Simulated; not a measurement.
# CaSi2Au2: convergence with k mesh

Input of the first run (k mesh 3 × 3 × 3); the others differ in this setting and in those tied to it:

File input.yaml:

```yaml
crystal:
  lattice:
    - [-2.16, 2.16, 5.01]
    - [2.16, -2.16, 5.01]
    - [2.16, 2.16, -5.01]
  atoms:
    - { symbol: Au, position: [0.25, 0.75, 0.5] }
    - { symbol: Au, position: [0.75, 0.25, 0.5] }
    - { symbol: Ca, position: [0.0, 0.0, 0.0] }
    - { symbol: Si, position: [0.638, 0.638, 0.0] }
    - { symbol: Si, position: [0.362, 0.362, 0.0] }
hamiltonian:
  xc: pbesol
  pseudopotentials: { kind: paw, level: accurate }
kpoints:
  mp_grid: { grid: [3, 3, 3] }
scf:
  occupations: { method: gaussian, width: 0.1 }
output:
  forces: true
  stress: true
  eigenvalues: true
```

Potentials or basis: built-in PAW earlier set.

Run with:

```sh
$ dft run input.yaml --threads 2 --pin off --max-ram 5632MiB --backend cpu --events-out ev --progress --plain --runs-dir out
```

Hardware: 2 threads of Intel(R) Xeon(R) 6975P-C (Granite Rapids), on a shared host.

The values tried are 3 × 3 × 3, 4 × 4 × 4, 5 × 5 × 5, 6 × 6 × 6, 8 × 8 × 8, 10 × 10 × 10, 12 × 12 × 12, 14 × 14 × 14, loosest first. From which on does the energy stay within 1 meV/atom of the tightest run that finished?

From 10 × 10 × 10 on.

```
      k mesh  energy less the tightest run, at zero smearing (meV/atom)  pressure (GPa)  largest force (eV/Å)  SCF cycles  CPU time (s)  peak memory (GiB)
   3 × 3 × 3                                                      40.63            4.54                 2.353          10           3.9               0.67
   4 × 4 × 4                                                       1.16            5.18                 2.756          10           6.4               0.69
   5 × 5 × 5                                                       2.68            5.28                 2.494          11           8.4                0.7
   6 × 6 × 6                                                       6.95            5.23                 2.517          11            14               0.75
   8 × 8 × 8                                                       2.30            5.36                 2.536          11            24                0.9
10 × 10 × 10                                                       0.42            5.29                 2.605          11            41                1.1
12 × 12 × 12                                                       0.19            5.34                 2.564          11            64                1.4
14 × 14 × 14                                                       0.00            5.32                 2.539          11            93                1.7
```

Against the tightest run, the pressure stays within 0.1 GPa from 5 × 5 × 5 on. Not settled before the last step: the largest force (to 0.005 eV/Å). Meshes of other sizes hit other points, so gaps and Fermi surfaces needn't settle smoothly. The tightest run that finished is the yardstick and may itself not be fully converged.

Caveat, for the tightest run too: the PAW data sets come from PBE, with cores solved anew for the run's functional, which leaves a small shift of forces and pressure; forces of over 1 eV/Å show positions far from the minimum, so gaps and moduli don't describe the material at rest. Spin-orbit coupling is left out, which matters for the levels of Au.
